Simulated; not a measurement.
# H5C2: the cost of one run

Computed with an electronic-structure code (DFT PBE, scalar-relativistic, plane waves, PAW, unless a step's input says otherwise).

2 further runs of the same task are left out: 2 set aside as unsound or not needed.

### Step 1. Starting point

Symmetry: Fd-3m, No. 227, cubic system. Conventional cell: a = 3.571 Å, b = 3.571 Å, c = 3.571 Å, α = 90.00°, β = 90.00°, γ = 90.00°. C (site symmetry -43m) has 4 C at 1.55 Å as nearest neighbours.

Coordinates:

```cif
data_structure
_symmetry_space_group_name_H-M 'P 1'
_symmetry_Int_Tables_number 1
_cell_length_a 2.5254
_cell_length_b 2.5254
_cell_length_c 2.5254
_cell_angle_alpha 60.000
_cell_angle_beta 60.000
_cell_angle_gamma 60.000
_cell_volume 11.39
loop_
_atom_site_label
_atom_site_type_symbol
_atom_site_fract_x
_atom_site_fract_y
_atom_site_fract_z
_atom_site_occupancy
C1 C 0.00000 0.00000 0.00000 1
C2 C 0.25000 0.25000 0.25000 1
```

It is the result of an earlier relaxation at this level (volume 5.69 Å³/atom; gap on the mesh: 4.15 eV).

### Step 2. Next: the cluster of 4 host atoms with H caps, cut as a sphere about cell point 3/8

The cluster is cut from the relaxed crystal and set in a periodic box with vacuum round it. Its excess energy counts from the bulk, -250.8079 eV an atom. Each H cap counts from half an H2 molecule (-15.872 eV in a separate run).

The cell holds 4 C, 10 H: a = 11.000 Å, b = 11.300 Å, c = 11.600 Å, α = 90.00°, β = 90.00°, γ = 90.00°.

### Step 3. The relaxation run

The input, input.yaml:

```yaml
crystal:
  lattice:
    - [11.0, 0.0, 0.0]
    - [0.0, 11.3, 0.0]
    - [0.0, 0.0, 11.6]
  atoms:
    - { symbol: C, position: [0.4188301426, 0.5790149054, 0.5769714165] }
    - { symbol: C, position: [0.5, 0.5, 0.5] }
    - { symbol: C, position: [0.5811698574, 0.4209850946, 0.5769714165] }
    - { symbol: C, position: [0.5811698574, 0.5790149054, 0.4230285835] }
    - { symbol: H, position: [0.4760403057, 0.6347062146, 0.6312224332] }
    - { symbol: H, position: [0.3616199796, 0.6347062146, 0.5227203998] }
    - { symbol: H, position: [0.3616199796, 0.5233235963, 0.6312224332] }
    - { symbol: H, position: [0.442789837, 0.4443086908, 0.4457489833] }
    - { symbol: H, position: [0.5239596943, 0.3652937854, 0.6312224332] }
    - { symbol: H, position: [0.6383800204, 0.3652937854, 0.5227203998] }
    - { symbol: H, position: [0.6383800204, 0.4766764037, 0.6312224332] }
    - { symbol: H, position: [0.5239596943, 0.6347062146, 0.3687775668] }
    - { symbol: H, position: [0.6383800204, 0.6347062146, 0.4772796002] }
    - { symbol: H, position: [0.6383800204, 0.5233235963, 0.3687775668] }
basis:
  ecutwfc: 420
kpoints:
  mp_grid: { grid: [1, 1, 1] }
hamiltonian:
  xc: pbe
scf:
  occupations: { method: gaussian, width: 0.05 }
output:
  forces: true
  eigenvalues: true
  populations: true
  write_density: true
  write_potential: true
  elf: true
  volumetric_format: npy
relax:
  adjacent_minimum: "off"
  f_tol: 0.03
  max_steps: 40
```

Launch:

```sh
$ dft run input.yaml --threads 4 --pin off --max-ram 11264MiB --backend cpu --events-out ev --progress --plain --runs-dir out
```

**Question.** How long does this run take on 4 threads of Arm Neoverse V2, shared host, and how much memory does it need?

About 4.9 s, with a peak of 0.76 GiB.
